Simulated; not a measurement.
# AlGeH₅ (singlet): wB97X-V, wB97M-V over a scan of the distance Al2–H7, cc-pVDZ

How well do these functionals follow the top wave-function level for AlGeH₅ (singlet) over a scan of the distance Al2–H7?

Method: cc-pVDZ, all electrons in the functionals; program: unnamed code, Gaussian basis.

Plan: wB97X-V, wB97M-V, at 1.301 Å; 1.458 Å; 1.588 Å; 1.771 Å; 1.974 Å; 2.166 Å; 2.584 Å; 2.981 Å; 3.480 Å; 4.222 Å; 5.442 Å.

26 further runs of the same task are left out: 1 for a mislabelled method, 18 that didn't finish, 7 set aside as unsound or not needed.

## (1) The system

The geometry derives from a PBE0/def2-TZVP stationary point (not a proven minimum). One bond is set to the value named and the two fragments are kept rigid. No spin-orbit coupling is included. The filled d shell of Ge may be among the frozen orbitals whatever the setting's name suggests; the logs give the count.

7 atoms, charge 0, spin multiplicity 1.

Atoms are counted from 1 here; the program's logs count them from 0.

Bond lengths: Ge1–Al2 2.479 Å, Ge1–H3 1.541 Å, Ge1–H4 1.543 Å, Ge1–H5 1.543 Å, Al2–H6 1.588 Å, Al2–H7 1.588 Å. Angles: Al2–Ge1–H3 113.9°, Al2–Ge1–H4 111.3°, Al2–Ge1–H5 111.3°, H3–Ge1–H4 106.9°, H3–Ge1–H5 106.9°, H4–Ge1–H5 106.0°, Ge1–Al2–H6 121.3°, Ge1–Al2–H7 119.4°, H6–Al2–H7 119.3°.

No dispersion term is added; wB97X-V, wB97M-V hold VV10 nonlocal correlation.

The geometry shown and the zero of energy belong to the point 1.588 Å. The yardstick, RCCSDT(Q), and other wave-function levels (R restricted, U unrestricted, valence and pair active spaces) come from earlier runs.

## (2) wB97X-V, 1.301 Å

Input file in.yaml:

```yaml
crystal:
  periodic: [false, false, false]
  atoms:
    - {symbol: Ge, position_ang: [0.000000, -0.001509, 0.684022]}
    - {symbol: Al, position_ang: [0.000000, -0.001383, -1.794691]}
    - {symbol: H, position_ang: [0.000000, 1.406617, 1.308956]}
    - {symbol: H, position_ang: [1.232737, -0.741159, 1.245093]}
    - {symbol: H, position_ang: [-1.232737, -0.741159, 1.245093]}
    - {symbol: H, position_ang: [0.000000, 1.355767, -2.618720]}
    - {symbol: H, position_ang: [0.000000, -1.134302, -2.434297]}
basis:
  gaussian: {orbitals: cc-pVDZ}
hamiltonian: {xc: {name: wB97X-V}}
```

Run with:

```sh
dft run in.yaml --threads 1 --pin off --events-out ev --progress --plain --max-ram 2393MiB
```

What it wrote, shortened:

```text
Functional definition: wB97X-V
  name "wB97X-V"
  cite "Mardirossian & Head-Gordon, Phys. Chem. Chem. Phys. 16, 9904 (2014) doi:10.1039/C3CP54374A"
  cite "Becke, J. Chem. Phys. 107, 8554 (1997) doi:10.1063/1.475007"
  cite "Vydrov & Van Voorhis, J. Chem. Phys. 133, 244103 (2010) doi:10.1063/1.3521275"
[...]
      + integral(e_c_pw_opposite_spin*poly(b97_u_opposite, cos0, cos1)) + vv10(b, c)
721 factors; integrals over basis functions are off by at most 9.8e-4 eV
245 factors; integrals over basis functions are off by at most 7.3e-6 eV
[...]
mean field -63187.88015403 eV, -2322.1117653771 hartree, gradient 3.0e-5 eV, S^2 0.000000; 0 other end points of the search recorded, 0 dependent functions left out
reference -63187.88015189 eV, -2322.1117652985 hartree; 25, 25 occupied and 45, 45 virtual orbitals, 721 factors
Total energy: -63187.88015189 eV, -2322.1117652985 hartree
```

Run time: 7 s. Hardware: 1 thread of Arm Neoverse V2, shared host.

## (3) wB97X-V, 1.458 Å

Input file in.yaml:

```yaml
crystal:
  periodic: [false, false, false]
  atoms:
    - {symbol: Ge, position_ang: [0.000000, -0.000192, 0.684765]}
    - {symbol: Al, position_ang: [0.000000, -0.000066, -1.793948]}
    - {symbol: H, position_ang: [0.000000, 1.407934, 1.309699]}
    - {symbol: H, position_ang: [1.232737, -0.739842, 1.245836]}
    - {symbol: H, position_ang: [-1.232737, -0.739842, 1.245836]}
    - {symbol: H, position_ang: [0.000000, 1.357084, -2.617977]}
    - {symbol: H, position_ang: [0.000000, -1.269702, -2.510739]}
basis:
  gaussian: {orbitals: cc-pVDZ}
hamiltonian: {xc: {name: wB97X-V}}
```

Launched as before.

What it wrote, shortened:

```text
Functional definition: wB97X-V
  name "wB97X-V"
  cite "Mardirossian & Head-Gordon, Phys. Chem. Chem. Phys. 16, 9904 (2014) doi:10.1039/C3CP54374A"
  cite "Becke, J. Chem. Phys. 107, 8554 (1997) doi:10.1063/1.475007"
  cite "Vydrov & Van Voorhis, J. Chem. Phys. 133, 244103 (2010) doi:10.1063/1.3521275"
[...]
      + integral(e_c_pw_opposite_spin*poly(b97_u_opposite, cos0, cos1)) + vv10(b, c)
721 factors; integrals over basis functions are off by at most 9.8e-4 eV
245 factors; integrals over basis functions are off by at most 7.4e-6 eV
[...]
mean field -63188.57193553 eV, -2322.1371878782 hartree, gradient 3.0e-5 eV, S^2 0.000000; 0 other end points of the search recorded, 0 dependent functions left out
reference -63188.57193339 eV, -2322.1371877997 hartree; 25, 25 occupied and 45, 45 virtual orbitals, 721 factors
Total energy: -63188.57193339 eV, -2322.1371877997 hartree
```

It took 7 s on 1 thread of Arm Neoverse V2, shared host.

## (4) wB97X-V, 1.588 Å

Input file in.yaml:

```yaml
crystal:
  periodic: [false, false, false]
  atoms:
    - {symbol: Ge, position_ang: [0.000000, 0.000899, 0.685381]}
    - {symbol: Al, position_ang: [0.000000, 0.001025, -1.793332]}
    - {symbol: H, position_ang: [0.000000, 1.409025, 1.310315]}
    - {symbol: H, position_ang: [1.232737, -0.738751, 1.246452]}
    - {symbol: H, position_ang: [-1.232737, -0.738751, 1.246452]}
    - {symbol: H, position_ang: [0.000000, 1.358175, -2.617361]}
    - {symbol: H, position_ang: [0.000000, -1.381914, -2.574090]}
basis:
  gaussian: {orbitals: cc-pVDZ}
hamiltonian: {xc: {name: wB97X-V}}
```

Same command.

What it wrote, shortened:

```text
Functional definition: wB97X-V
  name "wB97X-V"
  cite "Mardirossian & Head-Gordon, Phys. Chem. Chem. Phys. 16, 9904 (2014) doi:10.1039/C3CP54374A"
  cite "Becke, J. Chem. Phys. 107, 8554 (1997) doi:10.1063/1.475007"
  cite "Vydrov & Van Voorhis, J. Chem. Phys. 133, 244103 (2010) doi:10.1063/1.3521275"
[...]
      + integral(e_c_pw_opposite_spin*poly(b97_u_opposite, cos0, cos1)) + vv10(b, c)
721 factors; integrals over basis functions are off by at most 9.8e-4 eV
244 factors; integrals over basis functions are off by at most 7.9e-6 eV
[...]
mean field -63188.71644001 eV, -2322.1424983200 hartree, gradient 3.2e-5 eV, S^2 0.000000; 0 other end points of the search recorded, 0 dependent functions left out
reference -63188.71643787 eV, -2322.1424982415 hartree; 25, 25 occupied and 45, 45 virtual orbitals, 721 factors
Total energy: -63188.71643787 eV, -2322.1424982415 hartree
```

Run time: 7 s. Hardware: 1 thread of Arm Neoverse V2, shared host.

## (5) wB97X-V, 1.771 Å

Input file in.yaml:

```yaml
crystal:
  periodic: [false, false, false]
  atoms:
    - {symbol: Ge, position_ang: [0.000000, 0.002433, 0.686247]}
    - {symbol: Al, position_ang: [0.000000, 0.002559, -1.792466]}
    - {symbol: H, position_ang: [0.000000, 1.410559, 1.311181]}
    - {symbol: H, position_ang: [1.232737, -0.737217, 1.247318]}
    - {symbol: H, position_ang: [-1.232737, -0.737217, 1.247318]}
    - {symbol: H, position_ang: [0.000000, 1.359709, -2.616495]}
    - {symbol: H, position_ang: [0.000000, -1.539639, -2.663136]}
basis:
  gaussian: {orbitals: cc-pVDZ}
hamiltonian: {xc: {name: wB97X-V}}
```

The command is unchanged.

What it wrote, shortened:

```text
Functional definition: wB97X-V
  name "wB97X-V"
  cite "Mardirossian & Head-Gordon, Phys. Chem. Chem. Phys. 16, 9904 (2014) doi:10.1039/C3CP54374A"
  cite "Becke, J. Chem. Phys. 107, 8554 (1997) doi:10.1063/1.475007"
  cite "Vydrov & Van Voorhis, J. Chem. Phys. 133, 244103 (2010) doi:10.1063/1.3521275"
[...]
      + integral(e_c_pw_opposite_spin*poly(b97_u_opposite, cos0, cos1)) + vv10(b, c)
721 factors; integrals over basis functions are off by at most 1.1e-3 eV
244 factors; integrals over basis functions are off by at most 8.9e-6 eV
[...]
mean field -63188.55077949 eV, -2322.1364104082 hartree, gradient 7.8e-6 eV, S^2 0.000000; 0 other end points of the search recorded, 0 dependent functions left out
reference -63188.55077736 eV, -2322.1364103299 hartree; 25, 25 occupied and 45, 45 virtual orbitals, 721 factors
Total energy: -63188.55077736 eV, -2322.1364103299 hartree
```

Run time: 7 s. Hardware: 1 thread of Arm Neoverse V2, shared host.

From 1.588 Å: +3.8 kcal/mol.

## (6) wB97X-V, 1.974 Å

Input file in.yaml:

```yaml
crystal:
  periodic: [false, false, false]
  atoms:
    - {symbol: Ge, position_ang: [0.000000, 0.004135, 0.687208]}
    - {symbol: Al, position_ang: [0.000000, 0.004261, -1.791505]}
    - {symbol: H, position_ang: [0.000000, 1.412261, 1.312142]}
    - {symbol: H, position_ang: [1.232737, -0.735515, 1.248279]}
    - {symbol: H, position_ang: [-1.232737, -0.735515, 1.248279]}
    - {symbol: H, position_ang: [0.000000, 1.361411, -2.615534]}
    - {symbol: H, position_ang: [0.000000, -1.714711, -2.761975]}
basis:
  gaussian: {orbitals: cc-pVDZ}
hamiltonian: {xc: {name: wB97X-V}}
```

Launched as before.

What it wrote, shortened:

```text
Functional definition: wB97X-V
  name "wB97X-V"
  cite "Mardirossian & Head-Gordon, Phys. Chem. Chem. Phys. 16, 9904 (2014) doi:10.1039/C3CP54374A"
  cite "Becke, J. Chem. Phys. 107, 8554 (1997) doi:10.1063/1.475007"
  cite "Vydrov & Van Voorhis, J. Chem. Phys. 133, 244103 (2010) doi:10.1063/1.3521275"
[...]
      + integral(e_c_pw_opposite_spin*poly(b97_u_opposite, cos0, cos1)) + vv10(b, c)
721 factors; integrals over basis functions are off by at most 1.2e-3 eV
244 factors; integrals over basis functions are off by at most 1.1e-5 eV
[...]
mean field -63188.10530629 eV, -2322.1200395701 hartree, gradient 9.5e-6 eV, S^2 0.000000; 0 other end points of the search recorded, 0 dependent functions left out
reference -63188.10530416 eV, -2322.1200394919 hartree; 25, 25 occupied and 45, 45 virtual orbitals, 721 factors
Total energy: -63188.10530416 eV, -2322.1200394919 hartree
```

Run time: 7 s. Hardware: 1 thread of Arm Neoverse V2, shared host.

From 1.588 Å: +14.1 kcal/mol.

## (7) wB97X-V, 2.166 Å

Input file in.yaml:

```yaml
crystal:
  periodic: [false, false, false]
  atoms:
    - {symbol: Ge, position_ang: [0.000000, 0.005745, 0.688117]}
    - {symbol: Al, position_ang: [0.000000, 0.005871, -1.790596]}
    - {symbol: H, position_ang: [0.000000, 1.413871, 1.313051]}
    - {symbol: H, position_ang: [1.232737, -0.733905, 1.249188]}
    - {symbol: H, position_ang: [-1.232737, -0.733905, 1.249188]}
    - {symbol: H, position_ang: [0.000000, 1.363021, -2.614625]}
    - {symbol: H, position_ang: [0.000000, -1.880295, -2.855458]}
basis:
  gaussian: {orbitals: cc-pVDZ}
hamiltonian: {xc: {name: wB97X-V}}
```

Same command.

What it wrote, shortened:

```text
Functional definition: wB97X-V
  name "wB97X-V"
  cite "Mardirossian & Head-Gordon, Phys. Chem. Chem. Phys. 16, 9904 (2014) doi:10.1039/C3CP54374A"
  cite "Becke, J. Chem. Phys. 107, 8554 (1997) doi:10.1063/1.475007"
  cite "Vydrov & Van Voorhis, J. Chem. Phys. 133, 244103 (2010) doi:10.1063/1.3521275"
[...]
      + integral(e_c_pw_opposite_spin*poly(b97_u_opposite, cos0, cos1)) + vv10(b, c)
721 factors; integrals over basis functions are off by at most 1.0e-3 eV
244 factors; integrals over basis functions are off by at most 1.1e-5 eV
[...]
mean field -63187.57941368 eV, -2322.1007133730 hartree, gradient 4.4e-5 eV, S^2 0.000000; 0 other end points of the search recorded, 0 dependent functions left out
reference -63187.57941155 eV, -2322.1007132948 hartree; 25, 25 occupied and 45, 45 virtual orbitals, 721 factors
Total energy: -63187.57941155 eV, -2322.1007132948 hartree
```

Run time: 7.5 s. Hardware: 1 thread of Arm Neoverse V2, shared host.

From 1.588 Å: +26.2 kcal/mol.

## (8) wB97X-V, 2.584 Å

Input file in.yaml:

```yaml
crystal:
  periodic: [false, false, false]
  atoms:
    - {symbol: Ge, position_ang: [0.000000, 0.009251, 0.690096]}
    - {symbol: Al, position_ang: [0.000000, 0.009377, -1.788617]}
    - {symbol: H, position_ang: [0.000000, 1.417377, 1.315030]}
    - {symbol: H, position_ang: [1.232737, -0.730399, 1.251167]}
    - {symbol: H, position_ang: [-1.232737, -0.730399, 1.251167]}
    - {symbol: H, position_ang: [0.000000, 1.366527, -2.612646]}
    - {symbol: H, position_ang: [0.000000, -2.240787, -3.058979]}
basis:
  gaussian: {orbitals: cc-pVDZ}
magnetization: {spin_polarized: true, initial_magnetization: 0}
hamiltonian: {xc: {name: wB97X-V}}
```

Launched as before.

What it wrote, shortened:

```text
Functional definition: wB97X-V
  name "wB97X-V"
  cite "Mardirossian & Head-Gordon, Phys. Chem. Chem. Phys. 16, 9904 (2014) doi:10.1039/C3CP54374A"
  cite "Becke, J. Chem. Phys. 107, 8554 (1997) doi:10.1063/1.475007"
  cite "Vydrov & Van Voorhis, J. Chem. Phys. 133, 244103 (2010) doi:10.1063/1.3521275"
[...]
      + integral(e_c_pw_opposite_spin*poly(b97_u_opposite, cos0, cos1)) + vv10(b, c)
721 factors; integrals over basis functions are off by at most 1.0e-3 eV
243 factors; integrals over basis functions are off by at most 1.8e-5 eV
[...]
mean field -63186.39694173 eV, -2322.0572583303 hartree, gradient 1.0e-5 eV, S^2 0.000000; 1 other end points of the search recorded, 0 dependent functions left out
reference -63186.39693958 eV, -2322.0572582515 hartree; 25, 25 occupied and 45, 45 virtual orbitals, 721 factors
Total energy: -63186.39693958 eV, -2322.0572582515 hartree
```

It took 21 s on 1 thread of Arm Neoverse V2, shared host.

From the report: ⟨S²⟩ of the determinant 0.000 (pure singlet: 0.00).

From 1.588 Å: +53.5 kcal/mol.

## (9) wB97X-V, 2.981 Å

Input file in.yaml:

```yaml
crystal:
  periodic: [false, false, false]
  atoms:
    - {symbol: Ge, position_ang: [0.000000, 0.012580, 0.691976]}
    - {symbol: Al, position_ang: [0.000000, 0.012706, -1.786737]}
    - {symbol: H, position_ang: [0.000000, 1.420706, 1.316910]}
    - {symbol: H, position_ang: [1.232737, -0.727070, 1.253047]}
    - {symbol: H, position_ang: [-1.232737, -0.727070, 1.253047]}
    - {symbol: H, position_ang: [0.000000, 1.369856, -2.610766]}
    - {symbol: H, position_ang: [0.000000, -2.583168, -3.252275]}
basis:
  gaussian: {orbitals: cc-pVDZ}
magnetization: {spin_polarized: true, initial_magnetization: 0}
hamiltonian: {xc: {name: wB97X-V}}
```

The command is unchanged.

What it wrote, shortened:

```text
Functional definition: wB97X-V
  name "wB97X-V"
  cite "Mardirossian & Head-Gordon, Phys. Chem. Chem. Phys. 16, 9904 (2014) doi:10.1039/C3CP54374A"
  cite "Becke, J. Chem. Phys. 107, 8554 (1997) doi:10.1063/1.475007"
  cite "Vydrov & Van Voorhis, J. Chem. Phys. 133, 244103 (2010) doi:10.1063/1.3521275"
[...]
      + integral(e_c_pw_opposite_spin*poly(b97_u_opposite, cos0, cos1)) + vv10(b, c)
721 factors; integrals over basis functions are off by at most 1.0e-3 eV
242 factors; integrals over basis functions are off by at most 1.9e-5 eV
[...]
mean field -63185.55194091 eV, -2322.0262051231 hartree, gradient 1.3e-5 eV, S^2 0.493890; 1 other end points of the search recorded, 0 dependent functions left out
reference -63185.55193931 eV, -2322.0262050643 hartree; 25, 25 occupied and 45, 45 virtual orbitals, 721 factors
Total energy: -63185.55193931 eV, -2322.0262050643 hartree
```

Wall time 27 s (1 thread of Arm Neoverse V2, shared host); peak memory 0.3 GiB.

From the report: ⟨S²⟩ of the determinant 0.494 (pure singlet: 0.00).

From 1.588 Å: +73.0 kcal/mol.

## (10) wB97X-V, 3.480 Å

Input file in.yaml:

```yaml
crystal:
  periodic: [false, false, false]
  atoms:
    - {symbol: Ge, position_ang: [0.000000, 0.016765, 0.694339]}
    - {symbol: Al, position_ang: [0.000000, 0.016891, -1.784374]}
    - {symbol: H, position_ang: [0.000000, 1.424891, 1.319273]}
    - {symbol: H, position_ang: [1.232737, -0.722885, 1.255410]}
    - {symbol: H, position_ang: [-1.232737, -0.722885, 1.255410]}
    - {symbol: H, position_ang: [0.000000, 1.374041, -2.608403]}
    - {symbol: H, position_ang: [0.000000, -3.013515, -3.495233]}
basis:
  gaussian: {orbitals: cc-pVDZ}
magnetization: {spin_polarized: true, initial_magnetization: 0}
hamiltonian: {xc: {name: wB97X-V}}
```

Same command.

What it wrote, shortened:

```text
Functional definition: wB97X-V
  name "wB97X-V"
  cite "Mardirossian & Head-Gordon, Phys. Chem. Chem. Phys. 16, 9904 (2014) doi:10.1039/C3CP54374A"
  cite "Becke, J. Chem. Phys. 107, 8554 (1997) doi:10.1063/1.475007"
  cite "Vydrov & Van Voorhis, J. Chem. Phys. 133, 244103 (2010) doi:10.1063/1.3521275"
[...]
      + integral(e_c_pw_opposite_spin*poly(b97_u_opposite, cos0, cos1)) + vv10(b, c)
722 factors; integrals over basis functions are off by at most 1.0e-3 eV
242 factors; integrals over basis functions are off by at most 4.2e-5 eV
[...]
mean field -63185.15311016 eV, -2322.0115483633 hartree, gradient 2.2e-5 eV, S^2 0.866261; 4 other end points of the search recorded, 0 dependent functions left out
reference -63185.15310900 eV, -2322.0115483208 hartree; 25, 25 occupied and 45, 45 virtual orbitals, 722 factors
Total energy: -63185.15310900 eV, -2322.0115483208 hartree
```

It took 38 s on 1 thread of Arm Neoverse V2, shared host; peak memory 0.31 GiB.

From the report: ⟨S²⟩ of the determinant 0.866 (pure singlet: 0.00). The determinant is far from a pure spin state, so its energy mixes those of several spin states (harmless only where they are near-degenerate, as at dissociation).

From 1.588 Å: +82.2 kcal/mol.

## (11) wB97X-V, 4.222 Å

Input file in.yaml:

```yaml
crystal:
  periodic: [false, false, false]
  atoms:
    - {symbol: Ge, position_ang: [0.000000, 0.022987, 0.697852]}
    - {symbol: Al, position_ang: [0.000000, 0.023113, -1.780861]}
    - {symbol: H, position_ang: [0.000000, 1.431113, 1.322786]}
    - {symbol: H, position_ang: [1.232737, -0.716663, 1.258923]}
    - {symbol: H, position_ang: [-1.232737, -0.716663, 1.258923]}
    - {symbol: H, position_ang: [0.000000, 1.380263, -2.604890]}
    - {symbol: H, position_ang: [0.000000, -3.653431, -3.856507]}
basis:
  gaussian: {orbitals: cc-pVDZ}
magnetization: {spin_polarized: true, initial_magnetization: 0}
hamiltonian: {xc: {name: wB97X-V}}
```

Same command.

What it wrote, shortened:

```text
Functional definition: wB97X-V
  name "wB97X-V"
  cite "Mardirossian & Head-Gordon, Phys. Chem. Chem. Phys. 16, 9904 (2014) doi:10.1039/C3CP54374A"
  cite "Becke, J. Chem. Phys. 107, 8554 (1997) doi:10.1063/1.475007"
  cite "Vydrov & Van Voorhis, J. Chem. Phys. 133, 244103 (2010) doi:10.1063/1.3521275"
[...]
      + integral(e_c_pw_opposite_spin*poly(b97_u_opposite, cos0, cos1)) + vv10(b, c)
722 factors; integrals over basis functions are off by at most 1.0e-3 eV
242 factors; integrals over basis functions are off by at most 8.0e-5 eV
[...]
mean field -63185.02369246 eV, -2322.0067923505 hartree, gradient 6.9e-6 eV, S^2 0.986236; 4 other end points of the search recorded, 0 dependent functions left out
reference -63185.02369171 eV, -2322.0067923230 hartree; 25, 25 occupied and 45, 45 virtual orbitals, 722 factors
Total energy: -63185.02369171 eV, -2322.0067923230 hartree
```

Run time: 38 s. Hardware: 1 thread of Arm Neoverse V2, shared host; peak memory 0.31 GiB.

From the report: ⟨S²⟩ of the determinant 0.986 (pure singlet: 0.00). The determinant is far from a pure spin state, so its energy mixes those of several spin states (harmless only where they are near-degenerate, as at dissociation).

From 1.588 Å: +85.2 kcal/mol.

## (12) wB97X-V, 5.442 Å

Input file in.yaml:

```yaml
crystal:
  periodic: [false, false, false]
  atoms:
    - {symbol: Ge, position_ang: [0.000000, 0.033219, 0.703628]}
    - {symbol: Al, position_ang: [0.000000, 0.033345, -1.775085]}
    - {symbol: H, position_ang: [0.000000, 1.441345, 1.328562]}
    - {symbol: H, position_ang: [1.232737, -0.706431, 1.264699]}
    - {symbol: H, position_ang: [-1.232737, -0.706431, 1.264699]}
    - {symbol: H, position_ang: [0.000000, 1.390495, -2.599114]}
    - {symbol: H, position_ang: [0.000000, -4.705583, -4.450515]}
basis:
  gaussian: {orbitals: cc-pVDZ}
magnetization: {spin_polarized: true, initial_magnetization: 0}
hamiltonian: {xc: {name: wB97X-V}}
```

Launched as before.

What it wrote, shortened:

```text
Functional definition: wB97X-V
  name "wB97X-V"
  cite "Mardirossian & Head-Gordon, Phys. Chem. Chem. Phys. 16, 9904 (2014) doi:10.1039/C3CP54374A"
  cite "Becke, J. Chem. Phys. 107, 8554 (1997) doi:10.1063/1.475007"
  cite "Vydrov & Van Voorhis, J. Chem. Phys. 133, 244103 (2010) doi:10.1063/1.3521275"
[...]
      + integral(e_c_pw_opposite_spin*poly(b97_u_opposite, cos0, cos1)) + vv10(b, c)
722 factors; integrals over basis functions are off by at most 1.0e-3 eV
242 factors; integrals over basis functions are off by at most 1.2e-4 eV
[...]
mean field -63185.00500290 eV, -2322.0061055219 hartree, gradient 1.9e-5 eV, S^2 1.002180; 3 other end points of the search recorded, 0 dependent functions left out
reference -63185.00500312 eV, -2322.0061055302 hartree; 25, 25 occupied and 45, 45 virtual orbitals, 722 factors
Total energy: -63185.00500312 eV, -2322.0061055302 hartree
```

It took 33 s on 1 thread of Arm Neoverse V2, shared host.

From the report: ⟨S²⟩ of the determinant 1.002 (pure singlet: 0.00). The determinant is far from a pure spin state, so its energy mixes those of several spin states (harmless only where they are near-degenerate, as at dissociation).

From 1.588 Å: +85.6 kcal/mol.

## (13) wB97M-V, 1.301 Å

Input file in.yaml:

```yaml
crystal:
  periodic: [false, false, false]
  atoms:
    - {symbol: Ge, position_ang: [0.000000, -0.001509, 0.684022]}
    - {symbol: Al, position_ang: [0.000000, -0.001383, -1.794691]}
    - {symbol: H, position_ang: [0.000000, 1.406617, 1.308956]}
    - {symbol: H, position_ang: [1.232737, -0.741159, 1.245093]}
    - {symbol: H, position_ang: [-1.232737, -0.741159, 1.245093]}
    - {symbol: H, position_ang: [0.000000, 1.355767, -2.618720]}
    - {symbol: H, position_ang: [0.000000, -1.134302, -2.434297]}
basis:
  gaussian: {orbitals: cc-pVDZ}
hamiltonian: {xc: {name: wB97M-V}}
output: {forces: true, orbitals: {seedname: orbitals}}
```

Same command.

What it wrote, shortened:

```text
Functional definition: wB97M-V
  name "wB97M-V"
  cite "Mardirossian & Head-Gordon, J. Chem. Phys. 144, 214110 (2016) doi:10.1063/1.4952647"
  cite "Becke, J. Chem. Phys. 107, 8554 (1997) doi:10.1063/1.475007"
  cite "Vydrov & Van Voorhis, J. Chem. Phys. 133, 244103 (2010) doi:10.1063/1.3521275"
  # Of w^i u^j: cxij and so on, Table III.
[...]
  gx(w, u) = 1 - cx + cx01*u + cx10*w
[...]
Atom 3 at     1.232737    -0.741159     1.245093 Å, force    -0.016858     0.005721     0.004648 eV/Å
Atom 4 at    -1.232737    -0.741159     1.245093 Å, force     0.016858     0.005721     0.004648 eV/Å
Atom 5 at     0.000000     1.355767    -2.618720 Å, force    -0.000000     0.067232     0.045381 eV/Å
Atom 6 at     0.000000    -1.134302    -2.434297 Å, force    -0.000000    -5.887106    -3.299072 eV/Å
Dipole moment:    -0.000000    -0.072166    -0.181796 e Å
```

Wall time 10 s (1 thread of Arm Neoverse V2, shared host).

(Part 1 of 2 ends here.)
